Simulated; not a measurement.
**C2H11GaGeOSi: single points with varied inputs**

How do the results and run time of C2H11GaGeOSi respond when the settings are drawn wide?

Method: the settings change from run to run; program: unnamed code, Gaussian basis.

### Step 1. The molecule

The geometry comes from an earlier relaxation with PBE0-D4 in a triple-zeta def2 set; it is a stationary point, not always the lowest conformer.

SMILES `C[CH]([GaH2])O[SiH2][GeH3]`, 17 atoms, charge 0, spin multiplicity 1.

Atoms are counted from 1 here; the program's logs count them from 0.

Bond lengths: C1–C2 1.505 Å, C1–H7 1.093 Å, C1–H8 1.093 Å, C1–H9 1.097 Å, C2–Ga3 1.984 Å, C2–O4 1.458 Å, C2–H10 1.096 Å, Ga3–H11 1.570 Å, Ga3–H12 1.568 Å, O4–Si5 1.656 Å, Si5–Ge6 2.386 Å, Si5–H13 1.490 Å, Si5–H14 1.484 Å, Ge6–H15 1.538 Å, Ge6–H16 1.539 Å, Ge6–H17 1.539 Å. Angles: C2–C1–H7 111.4°, C2–C1–H8 109.7°, C2–C1–H9 112.1°, H7–C1–H8 108.0°, H7–C1–H9 108.0°, H8–C1–H9 107.3°, C1–C2–Ga3 121.0°, C1–C2–O4 111.8°, C1–C2–H10 110.9°, Ga3–C2–O4 87.0°, Ga3–C2–H10 114.7°, O4–C2–H10 108.5°, C2–Ga3–H11 117.4°, C2–Ga3–H12 119.3°, H11–Ga3–H12 122.6°, C2–O4–Si5 125.3°, O4–Si5–Ge6 111.0°, O4–Si5–H13 111.4° and more.

### Step 2. wPBEh/def2-TZVPP

This run has multiplicity 3, coordinates scaled by 1.25, the search for lower states set to off.

Input file in.yaml:

```yaml
crystal:
  periodic: [false, false, false]
  atoms:
    - {symbol: C, position_ang: [1.847388, 0.077671, 1.554172]}
    - {symbol: C, position_ang: [0.824606, -1.030262, 0.429620]}
    - {symbol: Ga, position_ang: [1.875680, -2.889177, -0.831792]}
    - {symbol: O, position_ang: [0.502798, -0.246574, -1.184100]}
    - {symbol: Si, position_ang: [-0.663457, 1.436514, -1.483925]}
    - {symbol: Ge, position_ang: [-3.087815, 1.378989, 0.252903]}
    - {symbol: H, position_ang: [3.046157, 0.397703, 0.983302]}
    - {symbol: H, position_ang: [2.099376, -0.567464, 2.732452]}
    - {symbol: H, position_ang: [1.196622, 1.245802, 1.858977]}
    - {symbol: H, position_ang: [-0.376705, -1.339658, 1.009723]}
    - {symbol: H, position_ang: [3.766825, -2.694687, -1.317710]}
    - {symbol: H, position_ang: [0.749280, -4.334621, -1.525885]}
    - {symbol: H, position_ang: [0.293033, 2.996456, -1.134847]}
    - {symbol: H, position_ang: [-1.127332, 1.422672, -3.280090]}
    - {symbol: H, position_ang: [-4.076492, -0.255510, 0.033738]}
    - {symbol: H, position_ang: [-4.240760, 2.847360, -0.209905]}
    - {symbol: H, position_ang: [-2.629177, 1.554772, 2.113355]}
basis:
  gaussian: {orbitals: def2-TZVPP}
magnetization: {spin_polarized: true, initial_magnetization: 2}
hamiltonian: {xc: {name: wPBEh}}
scf: {lower_state_search: off}
output: {forces: true}
```

Run with:

```bash
$ dft run in.yaml --threads 2 --pin off --events-out ev --progress --plain --max-ram 32768MiB --backend cuda --devices 0, --max-vram 18GiB
```

The program printed:

```text
Functional definition: wPBEh
  name "wPBEh"
  cite "Heyd, Scuseria & Ernzerhof, J. Chem. Phys. 118, 8207 (2003) doi:10.1063/1.1564060"
  cite "Krukau, Vydrov, Izmaylov & Scuseria, J. Chem. Phys. 125, 224106 (2006) doi:10.1063/1.2404663"
  cite "Heyd & Scuseria, J. Chem. Phys. 120, 7274 (2004) doi:10.1063/1.1668634"
  cite "Ernzerhof & Perdew, J. Chem. Phys. 109, 3313 (1998) doi:10.1063/1.476928"
  cite "Perdew, Burke & Ernzerhof, Phys. Rev. Lett. 77, 3865 (1996) doi:10.1103/PhysRevLett.77.3865"
  parent pbe
  parameter a = 0.25
  parameter omega = 0.11/bohr
  exchange = wpbe_x - a*pbe_x_sr(omega) + a*exact_x_sr(omega)
  correlation = pbe_c
these checks for a lower state are left out or cut short: stability, starts, cluster_reference, orbital_swaps, neighbouring_geometries, increment
2265 factors; their error is unknown
195 factors; integrals over basis functions are off by at most 6.0e-7 eV
mean field evaluation 1: about -121020.6276 eV, gradient 5.7e1 eV
mean field evaluation 2: about -120586.8572 eV, gradient 1.9e2 eV
mean field evaluation 4: about -121004.5301 eV, gradient 7.0e1 eV
mean field evaluation 8: about -121037.4091 eV, gradient 5.8e0 eV
mean field evaluation 16: about -121037.6607 eV, gradient 8.6e-2 eV
mean field evaluation 32: about -121038.1272 eV, gradient 3.8e-4 eV
mean field -121038.12715621 eV, -4448.0691304014 hartree, gradient 4.6e-6 eV, S^2 2.020118; 0 other end points of the search recorded, 0 dependent functions left out
the calculation of the forces begins
reference -121038.12722478 eV, -4448.0691329215 hartree; 55, 53 occupied and 330, 332 virtual orbitals, 2265 factors
Total energy: -121038.12722478 eV, -4448.0691329215 hartree
Atom 0 at     1.847388     0.077671     1.554172 Å, force     0.403141     0.508146     0.401256 eV/Å
Atom 1 at     0.824606    -1.030262     0.429620 Å, force    -0.770056     1.163303    -0.028264 eV/Å
Atom 2 at     1.875680    -2.889177    -0.831792 Å, force    -0.124972     0.549955    -0.340980 eV/Å
Atom 3 at     0.502798    -0.246574    -1.184100 Å, force    -1.377456     1.052577     2.826081 eV/Å
Atom 4 at    -0.663457     1.436514    -1.483925 Å, force     3.354301    -1.057931    -1.681376 eV/Å
Atom 5 at    -3.087815     1.378989     0.252903 Å, force    -2.726807    -0.007754     1.919784 eV/Å
Atom 6 at     3.046157     0.397703     0.983302 Å, force    -4.140315    -1.175642     1.806151 eV/Å
Atom 7 at     2.099376    -0.567464     2.732452 Å, force    -0.941332     1.998307    -4.001369 eV/Å
Atom 8 at     1.196622     1.245802     1.858977 Å, force     2.061589    -3.952665    -1.114054 eV/Å
Atom 9 at    -0.376705    -1.339658     1.009723 Å, force     3.813224     1.222505    -1.987199 eV/Å
Atom 10 at     3.766825    -2.694687    -1.317710 Å, force    -2.457843    -0.258679     0.679632 eV/Å
Atom 11 at     0.749280    -4.334621    -1.525885 Å, force     1.443836     1.886742     0.971142 eV/Å
Atom 12 at     0.293033     2.996456    -1.134847 Å, force    -1.235896    -2.015995    -0.492633 eV/Å
Atom 13 at    -1.127332     1.422672    -3.280090 Å, force     0.766954     0.058952     2.416271 eV/Å
Atom 14 at    -4.076492    -0.255510     0.033738 Å, force     1.184396     1.938097     0.283025 eV/Å
Atom 15 at    -4.240760     2.847360    -0.209905 Å, force     1.285860    -1.671392     0.539903 eV/Å
Atom 16 at    -2.629177     1.554772     2.113355 Å, force    -0.538626    -0.238526    -2.197369 eV/Å
Dipole moment:     0.281784    -0.202197     0.303093 e Å
Checks for a lower state left out: stability, starts, cluster_reference, orbital_swaps, neighbouring_geometries, increment
```

It took 19 s on 1 × H100 (card shared with other runs) with 2 threads of AMD EPYC 7R13, shared host; peak host memory 1.2 GiB.

Largest force 4.668 eV/Å, dipole 2.21 D, ⟨S²⟩ 2.020.

### Step 3. BHLYP/6-31G

Set apart from the defaults: atoms shaken by 0.08 Å, D3(BJ) dispersion.

Input file in.yaml:

```yaml
crystal:
  periodic: [false, false, false]
  atoms:
    - {symbol: C, position_ang: [1.542126, 0.084483, 1.259258]}
    - {symbol: C, position_ang: [0.558033, -0.876029, 0.371447]}
    - {symbol: Ga, position_ang: [1.425944, -2.225489, -0.807399]}
    - {symbol: O, position_ang: [0.342045, -0.159286, -0.914590]}
    - {symbol: Si, position_ang: [-0.712237, 1.102874, -1.129868]}
    - {symbol: Ge, position_ang: [-2.358854, 1.130180, 0.256220]}
    - {symbol: H, position_ang: [2.476562, 0.271545, 0.821078]}
    - {symbol: H, position_ang: [1.618814, -0.476828, 2.052922]}
    - {symbol: H, position_ang: [0.823665, 0.947455, 1.489311]}
    - {symbol: H, position_ang: [-0.278221, -1.088784, 0.752270]}
    - {symbol: H, position_ang: [3.044774, -2.121497, -1.104481]}
    - {symbol: H, position_ang: [0.647195, -3.523978, -1.441827]}
    - {symbol: H, position_ang: [0.117968, 2.501931, -0.855400]}
    - {symbol: H, position_ang: [-0.853366, 1.061344, -2.596636]}
    - {symbol: H, position_ang: [-3.376448, -0.238403, -0.041441]}
    - {symbol: H, position_ang: [-3.257730, 2.110142, -0.129978]}
    - {symbol: H, position_ang: [-2.157033, 1.203418, 1.574993]}
basis:
  gaussian: {orbitals: 6-31G}
hamiltonian: {xc: {name: BHLYP}, dispersion: d3bj}
output: {forces: true}
```

Run with:

```bash
$ dft run in.yaml --threads 2 --pin off --events-out ev --progress --plain --max-ram 32768MiB --backend cpu
```

The program printed:

```text
Functional definition: BHLYP
  name "BHLYP"
  cite "Becke, J. Chem. Phys. 98, 1372 (1993) doi:10.1063/1.464304"
  cite "Becke, Phys. Rev. A 38, 3098 (1988) doi:10.1103/PhysRevA.38.3098"
  cite "Lee, Yang & Parr, Phys. Rev. B 37, 785 (1988) doi:10.1103/PhysRevB.37.785"
  parameter a = 0.5
  exchange = (1 - a)*b88_x + a*exact_x
  correlation = lyp_c
1321 factors; integrals over basis functions are off by at most 6.3e-4 eV
mean field evaluation 1: about -121041.0771 eV, gradient 4.5e1 eV
mean field evaluation 2: about -121039.9744 eV, gradient 5.2e1 eV
mean field evaluation 4: about -121045.1550 eV, gradient 2.1e0 eV
mean field evaluation 8: about -121045.4533 eV, gradient 1.8e-1 eV
mean field evaluation 16: about -121045.4534 eV, gradient 2.7e-5 eV
mean field -121045.45336604 eV, -4448.3383636468 hartree, gradient 2.6e-5 eV, S^2 0.000000; 0 other end points of the search recorded, 0 dependent functions left out
the calculation of the forces begins
reference -121045.45360843 eV, -4448.3383725546 hartree; 54, 54 occupied and 66, 66 virtual orbitals, 1321 factors
Total energy: -121046.11368535 eV, -4448.3626299337 hartree
Atom 0 at     1.542126     0.084483     1.259258 Å, force    -5.850006     0.892644    -3.936050 eV/Å
Atom 1 at     0.558033    -0.876029     0.371447 Å, force     9.491830     2.817239    -3.448642 eV/Å
Atom 2 at     1.425944    -2.225489    -0.807399 Å, force     0.388235    -0.309727    -0.067241 eV/Å
Atom 3 at     0.342045    -0.159286    -0.914590 Å, force     0.902934    -2.332633     0.337147 eV/Å
Atom 4 at    -0.712237     1.102874    -1.129868 Å, force     3.538433     3.291421    -2.439923 eV/Å
Atom 5 at    -2.358854     1.130180     0.256220 Å, force    -3.611988    -4.358484    -2.330408 eV/Å
Atom 6 at     2.476562     0.271545     0.821078 Å, force     0.711848     0.621670    -0.796582 eV/Å
Atom 7 at     1.618814    -0.476828     2.052922 Å, force     1.015886    -2.514690     5.004143 eV/Å
Atom 8 at     0.823665     0.947455     1.489311 Å, force     2.009176    -0.630670    -0.232946 eV/Å
Atom 9 at    -0.278221    -1.088784     0.752270 Å, force    -6.650376    -1.498044     3.564423 eV/Å
Atom 10 at     3.044774    -2.121497    -1.104481 Å, force    -0.957917     0.117359     0.137743 eV/Å
Atom 11 at     0.647195    -3.523978    -1.441827 Å, force     0.235187     0.839870     0.271565 eV/Å
Atom 12 at     0.117968     2.501931    -0.855400 Å, force    -0.964640    -1.415540    -0.283021 eV/Å
Atom 13 at    -0.853366     1.061344    -2.596636 Å, force    -0.654465     0.154969    -0.159401 eV/Å
Atom 14 at    -3.376448    -0.238403    -0.041441 Å, force     1.384211     1.449142     0.480002 eV/Å
Atom 15 at    -3.257730     2.110142    -0.129978 Å, force    -2.059099     2.682795    -0.931327 eV/Å
Atom 16 at    -2.157033     1.203418     1.574993 Å, force     1.070752     0.192678     4.830517 eV/Å
Dipole moment:    -0.306036     0.289680     0.412602 e Å
```

Run time: 6 s. Hardware: 2 threads of AMD EPYC 7R13, shared host.

Largest force 10.485 eV/Å, dipole 2.83 D.

### Step 4. PBE/def2-TZVPD

This run has atoms shaken by 0.03 Å, D3(BJ) with three-body dispersion, relativity set to none, the search for lower states set to light.

Input file in.yaml:

```yaml
crystal:
  periodic: [false, false, false]
  atoms:
    - {symbol: C, position_ang: [1.460363, -0.030443, 1.238438]}
    - {symbol: C, position_ang: [0.665226, -0.863295, 0.324670]}
    - {symbol: Ga, position_ang: [1.461830, -2.285202, -0.627300]}
    - {symbol: O, position_ang: [0.447839, -0.212905, -0.951677]}
    - {symbol: Si, position_ang: [-0.538005, 1.192510, -1.150907]}
    - {symbol: Ge, position_ang: [-2.451630, 1.061848, 0.183123]}
    - {symbol: H, position_ang: [2.398920, 0.360786, 0.804095]}
    - {symbol: H, position_ang: [1.683487, -0.426823, 2.178062]}
    - {symbol: H, position_ang: [0.967130, 0.959006, 1.495772]}
    - {symbol: H, position_ang: [-0.273609, -1.033209, 0.836251]}
    - {symbol: H, position_ang: [2.939845, -2.099594, -1.092696]}
    - {symbol: H, position_ang: [0.595771, -3.459552, -1.198380]}
    - {symbol: H, position_ang: [0.294214, 2.416456, -0.911926]}
    - {symbol: H, position_ang: [-0.896448, 1.150030, -2.657570]}
    - {symbol: H, position_ang: [-3.221309, -0.220985, 0.074087]}
    - {symbol: H, position_ang: [-3.385175, 2.243743, -0.159417]}
    - {symbol: H, position_ang: [-2.176251, 1.275556, 1.686755]}
basis:
  gaussian: {orbitals: def2-TZVPD}
hamiltonian: {xc: {name: PBE}, dispersion: d3bjatm, pseudopotentials: {relativity: none}}
scf: {lower_state_search: light}
```

Run with:

```bash
$ dft run in.yaml --threads 2 --pin off --events-out ev --progress --plain --max-ram 32768MiB --backend cuda --devices 0, --max-vram 18GiB
```

The program printed:

```text
Functional definition: PBE
  name "PBE"
  cite "Perdew, Burke & Ernzerhof, Phys. Rev. Lett. 77, 3865 (1996) doi:10.1103/PhysRevLett.77.3865"
  parent pbe
  parameter kappa = 0.804
  parameter beta = 0.06672455060314922
  exchange = pbe_x(kappa = kappa, mu = beta*pi^2/3)
  correlation = pbe_c(beta = beta)
2117 factors; their error is unknown
mean field evaluation 1: about -121034.2265 eV, gradient 9.0e1 eV
mean field evaluation 2: about -120929.9324 eV, gradient 2.1e2 eV
mean field evaluation 4: about -121048.9419 eV, gradient 2.0e1 eV
mean field evaluation 8: about -121049.6126 eV, gradient 2.3e-1 eV
mean field evaluation 16: about -121049.5551 eV, gradient 5.4e-4 eV
mean field -121049.55507120 eV, -4448.4890985313 hartree, gradient 5.0e-5 eV, S^2 0.000000; 0 other end points of the search recorded, 0 dependent functions left out
reference -121049.55514325 eV, -4448.4891011791 hartree; 54, 54 occupied and 310, 310 virtual orbitals, 2117 factors
Total energy: -121049.98690836 eV, -4448.5049682542 hartree
```

It took 8 s on 1 × H100 (card shared with other runs) with 2 threads of AMD EPYC 7R13, shared host; peak host memory 0.88 GiB.

### Step 5. wPBEh/def2-SVPD

This run has coordinates scaled by 0.96.

Input file in.yaml:

```yaml
crystal:
  periodic: [false, false, false]
  atoms:
    - {symbol: C, position_ang: [1.418794, 0.059651, 1.193604]}
    - {symbol: C, position_ang: [0.633297, -0.791241, 0.329948]}
    - {symbol: Ga, position_ang: [1.440522, -2.218888, -0.638816]}
    - {symbol: O, position_ang: [0.386148, -0.189369, -0.909389]}
    - {symbol: Si, position_ang: [-0.509535, 1.103243, -1.139654]}
    - {symbol: Ge, position_ang: [-2.371442, 1.059063, 0.194229]}
    - {symbol: H, position_ang: [2.339449, 0.305436, 0.755176]}
    - {symbol: H, position_ang: [1.612321, -0.435812, 2.098523]}
    - {symbol: H, position_ang: [0.919005, 0.956776, 1.427694]}
    - {symbol: H, position_ang: [-0.289309, -1.028857, 0.775467]}
    - {symbol: H, position_ang: [2.892921, -2.069519, -1.012001]}
    - {symbol: H, position_ang: [0.575447, -3.328989, -1.171879]}
    - {symbol: H, position_ang: [0.225049, 2.301278, -0.871563]}
    - {symbol: H, position_ang: [-0.865791, 1.092612, -2.519109]}
    - {symbol: H, position_ang: [-3.130746, -0.196232, 0.025911]}
    - {symbol: H, position_ang: [-3.256904, 2.186772, -0.161207]}
    - {symbol: H, position_ang: [-2.019208, 1.194065, 1.623057]}
basis:
  gaussian: {orbitals: def2-SVPD}
hamiltonian: {xc: {name: wPBEh}}
output: {forces: true}
```

Run with:

```bash
$ dft run in.yaml --threads 2 --pin off --events-out ev --progress --plain --max-ram 32768MiB --backend cpu
```

The program printed:

```text
Functional definition: wPBEh
  name "wPBEh"
  cite "Heyd, Scuseria & Ernzerhof, J. Chem. Phys. 118, 8207 (2003) doi:10.1063/1.1564060"
  cite "Krukau, Vydrov, Izmaylov & Scuseria, J. Chem. Phys. 125, 224106 (2006) doi:10.1063/1.2404663"
  cite "Heyd & Scuseria, J. Chem. Phys. 120, 7274 (2004) doi:10.1063/1.1668634"
  cite "Ernzerhof & Perdew, J. Chem. Phys. 109, 3313 (1998) doi:10.1063/1.476928"
  cite "Perdew, Burke & Ernzerhof, Phys. Rev. Lett. 77, 3865 (1996) doi:10.1103/PhysRevLett.77.3865"
  parent pbe
  parameter a = 0.25
  parameter omega = 0.11/bohr
  exchange = wpbe_x - a*pbe_x_sr(omega) + a*exact_x_sr(omega)
  correlation = pbe_c
2454 factors; integrals over basis functions are off by at most 1.3e-3 eV
266 factors; integrals over basis functions are off by at most 3.6e-7 eV
mean field evaluation 1: about -121023.8016 eV, gradient 6.5e1 eV
mean field evaluation 2: about -121005.8317 eV, gradient 1.1e2 eV
mean field evaluation 4: about -121032.3469 eV, gradient 6.8e0 eV
mean field evaluation 8: about -121032.4624 eV, gradient 5.2e-1 eV
mean field evaluation 16: about -121032.4630 eV, gradient 3.0e-5 eV
mean field -121032.46295354 eV, -4447.8609747927 hartree, gradient 3.1e-5 eV, S^2 0.000000; 0 other end points of the search recorded, 0 dependent functions left out
the calculation of the forces begins
reference -121032.46301911 eV, -4447.8609772022 hartree; 54, 54 occupied and 197, 197 virtual orbitals, 2454 factors
Total energy: -121032.46301911 eV, -4447.8609772022 hartree
Atom 0 at     1.418794     0.059651     1.193604 Å, force     0.118229     0.113968     0.245516 eV/Å
Atom 1 at     0.633297    -0.791241     0.329948 Å, force     0.332628    -0.762391     0.144994 eV/Å
Atom 2 at     1.440522    -2.218888    -0.638816 Å, force     0.255491    -0.634644    -0.087909 eV/Å
Atom 3 at     0.386148    -0.189369    -0.909389 Å, force     1.466491    -1.874962    -1.138875 eV/Å
Atom 4 at    -0.509535     1.103243    -1.139654 Å, force    -1.349503     1.770801    -0.398889 eV/Å
Atom 5 at    -2.371442     1.059063     0.194229 Å, force     0.013214     0.004832    -0.017450 eV/Å
Atom 6 at     2.339449     0.305436     0.755176 Å, force     1.747481     0.480492    -0.775674 eV/Å
Atom 7 at     1.612321    -0.435812     2.098523 Å, force     0.398837    -0.850374     1.702974 eV/Å
Atom 8 at     0.919005     0.956776     1.427694 Å, force    -0.882892     1.676022     0.475011 eV/Å
Atom 9 at    -0.289309    -1.028857     0.775467 Å, force    -1.721922    -0.526347     0.882241 eV/Å
Atom 10 at     2.892921    -2.069519    -1.012001 Å, force     0.982886     0.114957    -0.266962 eV/Å
Atom 11 at     0.575447    -3.328989    -1.171879 Å, force    -0.590220    -0.754469    -0.393952 eV/Å
Atom 12 at     0.225049     2.301278    -0.871563 Å, force     0.706571     1.199098     0.251745 eV/Å
Atom 13 at    -0.865791     1.092612    -2.519109 Å, force    -0.386108     0.041852    -1.382093 eV/Å
Atom 14 at    -3.130746    -0.196232     0.025911 Å, force    -0.639226    -1.043706    -0.136337 eV/Å
Atom 15 at    -3.256904     2.186772    -0.161207 Å, force    -0.730968     0.934000    -0.290869 eV/Å
Atom 16 at    -2.019208     1.194065     1.623057 Å, force     0.279012     0.110872     1.186529 eV/Å
Dipole moment:    -0.043128     0.107168     0.259227 e Å
```

Wall time 19 s (2 threads of AMD EPYC 7R13, shared host); peak memory 1.3 GiB.

Largest force 2.639 eV/Å, dipole 1.36 D.

(Continued in part 2 of 2.)
